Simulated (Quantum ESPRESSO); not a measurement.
## MnPt2: equation of state with LDA

Crystal: MnPt2.

```
CELL_PARAMETERS angstrom
2.85840 0.00000 0.00000
-1.42920 2.47545 0.00000
0.00000 0.00000 6.53250
ATOMIC_POSITIONS crystal
Pt 0.66667 0.33333 0.31621
Pt 0.33333 0.66667 0.68379
Mn 0.00000 0.00000 0.00000
```

The cell comes from a database or a generator and needn't be the stable form of this composition.

| Quantity | Value |
| --- | --- |
| Program | Quantum ESPRESSO 7.5 |
| Task | equation of state |
| Functional | LDA |
| Potentials or basis | GBRV 1.5 LDA |
| Cutoff | 612 eV |
| Density cutoff | 4898 eV |
| k mesh | 11 × 11 × 4 |
| Occupations | fermi-dirac, width 0.05 eV |
| Spin | collinear spin, ferromagnetic start |
| Starting moments | [0.0, 0.0, 4.0] μB |

```yaml
Equilibrium_volume: "14.04 Å³/atom (rough: see the caveat)"
Bulk_modulus_at_fixed_shape_and_positions: 209 GPa (rough)
```

Energy against volume, from the lowest point:
| volume (Å³/atom) | energy (meV/atom) |
| --- | --- |
| 14.483 | 0.00 |
| 14.791 | 15.23 |
| 15.099 | 37.19 |
| 15.408 | 65.02 |
| 15.716 | 98.06 |
| 16.024 | 135.69 |
| 16.332 | 177.63 |

All runs of the series together: 9.8 min on 2 threads of Arm Neoverse V1 (shared host).

Caveat: the minimum lies near or beyond the end of the volumes run; the cell was scaled at fixed shape and fractional positions, which overstates the stiffness of a crystal with free parameters, most of all of layers and chains. The run has no spin-orbit coupling, so splittings on Pt are missing.
